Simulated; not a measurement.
# C: a line through a two-coordinate scan

One line of a two-coordinate grid on C (P6_3/mmc, No. 194; 4 atoms in the cell): c/a of the conventional cell is varied, at volume per atom = 5.709 Å³.

A COD entry behind a cell of this session may itself be a prediction, so a difference from it is no test against experiment.

Program: an electronic-structure code. Level of theory: DFT PBE, scalar-relativistic, plane waves, PAW. These are calculated values, not measurements.

13 further runs of the same task are left out: 13 set aside as unsound or not needed.

## Step 1: The structure to begin with

Symmetry: P6_3/mmc, No. 194, hexagonal system. Conventional cell: a = 2.512 Å, b = 2.512 Å, c = 4.180 Å, α = 90.00°, β = 90.00°, γ = 120.00°. Around C (site symmetry 3m) lie 4 C at 1.54 to 1.57 Å.

As a file:

```cif
data_structure
_symmetry_space_group_name_H-M 'P6_3/mmc'
_symmetry_Int_Tables_number 194
_cell_length_a 2.5116
_cell_length_b 2.5116
_cell_length_c 4.1802
_cell_angle_alpha 90.000
_cell_angle_beta 90.000
_cell_angle_gamma 120.000
_cell_volume 22.84
loop_
_atom_site_label
_atom_site_type_symbol
_atom_site_symmetry_multiplicity
_atom_site_Wyckoff_symbol
_atom_site_fract_x
_atom_site_fract_y
_atom_site_fract_z
_atom_site_occupancy
C1 C 4 f 0.33333 0.66667 0.06273 1
```

It is the result of an earlier relaxation at this level (volume 5.71 Å³/atom; gap on the mesh: 3.36 eV).

## Step 2: What is varied

The energy is mapped over volume and the cell's shape.

- volume per atom: 7 values from 5.024 to 6.394 Å³
- c/a of the conventional cell: 7 values from 1.387 to 1.996

Relaxed at each point: the atoms inside the fixed cell. Energies count from the relaxed crystal. Points are written as (first, second).

## Step 3: The run at (5.709 Å³, 1.387)

The input, input.yaml:

```yaml
crystal:
  lattice:
    - [2.6687318389, 0.0, 0.0]
    - [-1.3343659194, 2.3111895683, 0.0]
    - [0.0, 0.0, 3.7025985532]
  atoms:
    - { symbol: C, position: [0.3333333333, 0.6666666667, 0.0627322709] }
    - { symbol: C, position: [0.6666666667, 0.3333333333, 0.5627322709] }
    - { symbol: C, position: [0.3333333333, 0.6666666667, 0.4372677291] }
    - { symbol: C, position: [0.6666666667, 0.3333333333, 0.9372677291] }
basis:
  ecutwfc: 520.0
kpoints:
  mp_grid: { grid: [12, 12, 6] }
hamiltonian:
  xc: pbe
scf:
  occupations: { method: gaussian, width: 0.05 }
output:
  forces: true
  stress: true
  eigenvalues: true
relax:
  adjacent_minimum: "off"
  f_tol: 0.01
  max_steps: 30
```

Launch:

```
$ dft run input.yaml --threads 1 --pin off --max-ram 2048MiB --backend cpu --events-out ev --progress --plain --runs-dir out
```

What it wrote, cut to the lines that bear on the results:

```text
Warning: output.stress: scf.convergence.dr2_threshold = 1e-7 eV (the SCF's general default) is looser than the 4e-10 eV advised for a printed stress (1e-10 eV for each atom of the cell: 4). What an SCF threshold leaves in a stress goes as its square root, and in the free energy as the [...]
Warning: RAYON_NUM_THREADS=1 ignored (pool sized by the plan → 1); use --threads N
[...]
Pseudopotentials: kind: paw
Pseudopotential: C, paw, valence charge 4, recommended cutoff 420 eV (normal), C.paw
Functional definition: PBE
[...]
Crystal: 4 atoms, lattice volume = 22.837 Å³
Basis set: ecut = 520 eV, 601 PW (Γ), exchange–correlation on 40×40×60 points (8 copies of the dense FFT grid, shifted against one another)
Bands: 12, of which v1, the nominal top of the filled ones, is band 8 counted from 1 (7 counted from 0)
Symmetry: 24 space group operations
Space group: P63/mmc (ITA 194), of the structure as read, at distance tolerance 2.8e-5 Å
k-points: 76 of 864
[...]
SCF iter   1: F=—  HF=-1000.925253 eV  |F-HF|=—  |Δ(HF+E_count)|=         —  Δρ=9.68e-3  dr2=1.11e-2  ethr=1.77e-3  ⟨swp⟩=5.8  Hψ=5329  notcnv=0
[...]
relax step   1: F+E_penalty+E_count = -1000.92169982 eV  Δ(F+E_penalty+E_count) = +0.000e0 eV  max|allowed force component| = 2.097e0 eV/Å  Δτ_max = 0.0000 Å  (6 SCF iters, dr2 threshold 2.50e-6 eV, accepted)
[...]
relax step   4: F+E_penalty+E_count = -1000.99623516 eV  Δ(F+E_penalty+E_count) = -2.216e-10 eV  max|allowed force component| = 3.367e-2 eV/Å  Δτ_max = 0.0000 Å  (2 SCF iters, accepted)
[...]
relax step   5: F+E_penalty+E_count = -1000.99625625 eV  Δ(F+E_penalty+E_count) = -2.108e-5 eV  max|allowed force component| = 4.579e-4 eV/Å  Δτ_max = 0.0003 Å  (3 SCF iters, accepted)
SCF converged after 3 iterations
Free energy (F): -1000.996256 eV
[...]
E sigma→0 (E₀):  -1000.996256 eV
Fermi energy:    14.591751 eV
[...]
--- Forces (eV/Å), atoms counted from 1 ---
  atom   1  C      0.00000000     0.00000000    -0.00045792
  atom   2  C     -0.00000000    -0.00000000    -0.00045792
  atom   3  C      0.00000000     0.00000000     0.00045792
  atom   4  C     -0.00000000    -0.00000000     0.00045792
[...]
--- Stress (GPa, compression-positive) ---
      -66.388322       0.000000       0.000000
        0.000000     -66.388322       0.000000
        0.000000       0.000000     188.716090
  P = ⅓ Tr σ = 18.6465 GPa (186.465 kbar)
--- Band table (eV; the first three rows and the last of 76) ---
  k-point 0: bands = ["-8.3113", "-0.1037", "0.1183", "8.6372", "8.6372", "12.6673", "13.8087", "13.8087", "16.5704", "16.5704", "16.9108", "21.9951"]
[...]
--- Relaxed structure (5 steps of the walk, 5 accepted, 0 SCFs on fresh bases) ---
  F+E_penalty+E_count = -1000.99625625 eV   max|allowed force component| = 4.579e-4 eV/Å
  atoms:
    - { symbol: C, position: [0.33333333333333326, 0.6666666666666666, 0.057820312702169016] }
    - { symbol: C, position: [0.6666666666666665, 0.33333333333333326, 0.5578203127021688] }
    - { symbol: C, position: [0.33333333333333326, 0.6666666666666666, 0.4421796872978309] }
    - { symbol: C, position: [0.6666666666666665, 0.33333333333333326, 0.9421796872978306] }
```

Run time: 11 s. Hardware: 1 thread of Intel Xeon Platinum 8175M at 2.50GHz (Skylake/Cascade Lake), shared host; peak memory 0.37 GiB.

Step by step:

```csv
step,E - E(step 1) (eV/cell),largest force component (eV/Å)
1,0.0000,2.0968
2,-0.0639,0.7704
3,-0.0745,0.0336
4,-0.0745,0.0337
5,-0.0746,0.0005
```

Step 1 is the start.

On the map this point reads 538 meV/atom.

## Step 4: The run at (5.709 Å³, 1.474)

input.yaml: that of step 3 with these lines changed.

```diff
@@ -2,5 +2,5 @@
   lattice:
-    - [2.6687318389, 0.0, 0.0]
-    - [-1.3343659194, 2.3111895683, 0.0]
-    - [0.0, 0.0, 3.7025985532]
+    - [2.6152910729, 0.0, 0.0]
+    - [-1.3076455364, 2.2649085074, 0.0]
+    - [0.0, 0.0, 3.8554620996]
   atoms:
```

Launch:

```
$ dft run input.yaml --threads 1 --pin off --max-ram 2048MiB --backend cpu --events-out ev --progress --plain --runs-dir out
```

What it wrote, cut to the lines that bear on the results:

```text
[...]
relax step   4: F+E_penalty+E_count = -1002.20991957 eV  Δ(F+E_penalty+E_count) = -5.544e-9 eV  max|allowed force component| = 8.155e-3 eV/Å  Δτ_max = 0.0000 Å  (2 SCF iters, accepted)
SCF converged after 2 iterations
Free energy (F): -1002.209920 eV
[...]
E sigma→0 (E₀):  -1002.209920 eV
Fermi energy:    14.953002 eV
[...]
--- Forces (eV/Å), atoms counted from 1 ---
  atom   1  C      0.00000000    -0.00000000    -0.00815502
  atom   2  C     -0.00000000     0.00000000    -0.00815502
  atom   3  C      0.00000000    -0.00000000     0.00815502
  atom   4  C     -0.00000000     0.00000000     0.00815502
[...]
--- Stress (GPa, compression-positive) ---
      -46.595216      -0.000000      -0.000000
       -0.000000     -46.595216      -0.000000
       -0.000000      -0.000000     119.567565
  P = ⅓ Tr σ = 8.7924 GPa (87.924 kbar)
--- Band table (eV; the first three rows and the last of 76) ---
  k-point 0: bands = ["-8.2605", "-0.8690", "-0.1611", "9.2217", "9.2217", "12.9050", "13.6448", "13.6448", "17.1524", "17.1524", "18.4531", "21.3693"]
[...]
--- Relaxed structure (4 steps of the walk, 4 accepted, 0 SCFs on fresh bases) ---
  F+E_penalty+E_count = -1002.20991957 eV   max|allowed force component| = 8.155e-3 eV/Å
  atoms:
    - { symbol: C, position: [0.33333333333333337, 0.6666666666666665, 0.06035469374377889] }
    - { symbol: C, position: [0.6666666666666667, 0.33333333333333326, 0.560354693743779] }
    - { symbol: C, position: [0.33333333333333337, 0.6666666666666665, 0.4396453062562211] }
    - { symbol: C, position: [0.6666666666666667, 0.33333333333333326, 0.9396453062562211] }
```

Run time: 7.3 s. Hardware: 1 thread of Intel Xeon Platinum 8175M at 2.50GHz (Skylake/Cascade Lake), shared host; peak memory 0.37 GiB.

Energy on the map's scale: 234 meV/atom.

## Step 5: Point (5.709 Å³, 1.566)

input.yaml: that of step 4 with these lines changed.

```diff
@@ -2,5 +2,5 @@
   lattice:
-    - [2.6152910729, 0.0, 0.0]
-    - [-1.3076455364, 2.2649085074, 0.0]
-    - [0.0, 0.0, 3.8554620996]
+    - [2.5629370668, 0.0, 0.0]
+    - [-1.2814685334, 2.2195686082, 0.0]
+    - [0.0, 0.0, 4.0145846215]
   atoms:
```

Launch:

```
$ dft run input.yaml --threads 1 --pin off --max-ram 2048MiB --backend cpu --events-out ev --progress --plain --runs-dir out
```

What it wrote, cut to the lines that bear on the results:

```text
[...]
relax step   4: F+E_penalty+E_count = -1002.91812474 eV  Δ(F+E_penalty+E_count) = -6.931e-10 eV  max|allowed force component| = 9.624e-4 eV/Å  Δτ_max = 0.0000 Å  (2 SCF iters, accepted)
SCF converged after 2 iterations
Free energy (F): -1002.918125 eV
[...]
E sigma→0 (E₀):  -1002.918125 eV
Fermi energy:    15.284413 eV
[...]
--- Forces (eV/Å), atoms counted from 1 ---
  atom   1  C      0.00000000    -0.00000000    -0.00096236
  atom   2  C     -0.00000000     0.00000000    -0.00096236
  atom   3  C      0.00000000    -0.00000000     0.00096236
  atom   4  C      0.00000000     0.00000000     0.00096236
[...]
--- Stress (GPa, compression-positive) ---
      -24.326949      -0.000000       0.000000
        0.000000     -24.326949       0.000000
        0.000000       0.000000      55.995209
  P = ⅓ Tr σ = 2.4471 GPa (24.471 kbar)
--- Band table (eV; the first three rows and the last of 76) ---
  k-point 0: bands = ["-8.2255", "-1.7936", "-0.1708", "9.8189", "9.8189", "13.0109", "13.5411", "13.5411", "17.7766", "17.7766", "19.9873", "20.3092"]
[...]
--- Relaxed structure (4 steps of the walk, 4 accepted, 0 SCFs on fresh bases) ---
  F+E_penalty+E_count = -1002.91812474 eV   max|allowed force component| = 9.624e-4 eV/Å
  atoms:
    - { symbol: C, position: [0.33333333333333337, 0.6666666666666667, 0.062029447455236614] }
    - { symbol: C, position: [0.6666666666666665, 0.33333333333333337, 0.5620294474552366] }
    - { symbol: C, position: [0.33333333333333337, 0.6666666666666667, 0.43797055254476347] }
    - { symbol: C, position: [0.6666666666666665, 0.33333333333333337, 0.9379705525447635] }
```

Wall time 7.2 s (1 thread of Intel Xeon Platinum 8175M at 2.50GHz (Skylake/Cascade Lake), shared host); peak memory 0.37 GiB.

Energy on the map's scale: 57 meV/atom.

## Step 6: Grid point (5.709 Å³, 1.664)

input.yaml: that of step 5 with these lines changed.

```diff
@@ -2,5 +2,5 @@
   lattice:
-    - [2.5629370668, 0.0, 0.0]
-    - [-1.2814685334, 2.2195686082, 0.0]
-    - [0.0, 0.0, 4.0145846215]
+    - [2.5116408772, 0.0, 0.0]
+    - [-1.2558204386, 2.1751448048, 0.0]
+    - [0.0, 0.0, 4.1802419164]
   atoms:
```

Launch:

```
$ dft run input.yaml --threads 1 --pin off --max-ram 2048MiB --backend cpu --events-out ev --progress --plain --runs-dir out
```

What it wrote, cut to the lines that bear on the results:

```text
[...]
relax step   2: F+E_penalty+E_count = -1003.14648140 eV  Δ(F+E_penalty+E_count) = -2.956e-12 eV  max|allowed force component| = 8.931e-4 eV/Å  Δτ_max = 0.0000 Å  (2 SCF iters, accepted)
SCF converged after 2 iterations
Free energy (F): -1003.146481 eV
[...]
E sigma→0 (E₀):  -1003.146481 eV
Fermi energy:    15.155654 eV
[...]
--- Forces (eV/Å), atoms counted from 1 ---
  atom   1  C     -0.00000000    -0.00000000    -0.00089313
  atom   2  C      0.00000000     0.00000000    -0.00089313
  atom   3  C     -0.00000000    -0.00000000     0.00089313
  atom   4  C      0.00000000     0.00000000     0.00089313
[...]
--- Stress (GPa, compression-positive) ---
       -0.011392       0.000000       0.000000
       -0.000000      -0.011392      -0.000000
        0.000000      -0.000000       0.000787
  P = ⅓ Tr σ = -0.0073 GPa (-0.073 kbar)
--- Band table (eV; the first three rows and the last of 76) ---
  k-point 0: bands = ["-8.2146", "-2.6748", "-0.1324", "10.4139", "10.4139", "13.0062", "13.4767", "13.4767", "18.4499", "18.4499", "18.8154", "21.5178"]
[...]
--- Relaxed structure (2 steps of the walk, 2 accepted, 0 SCFs on fresh bases) ---
  F+E_penalty+E_count = -1003.14648140 eV   max|allowed force component| = 8.931e-4 eV/Å
  atoms:
    - { symbol: C, position: [0.3333333333333333, 0.6666666666666666, 0.0627322709] }
    - { symbol: C, position: [0.6666666666666665, 0.3333333333333333, 0.5627322709] }
    - { symbol: C, position: [0.3333333333333333, 0.6666666666666666, 0.4372677291] }
    - { symbol: C, position: [0.6666666666666665, 0.3333333333333333, 0.9372677291] }
```

It took 5.2 s on 1 thread of Intel Xeon Platinum 8175M at 2.50GHz (Skylake/Cascade Lake), shared host; peak memory 0.37 GiB.

That is 0 meV/atom from the zero.

(Continued in part 2 of 2.)
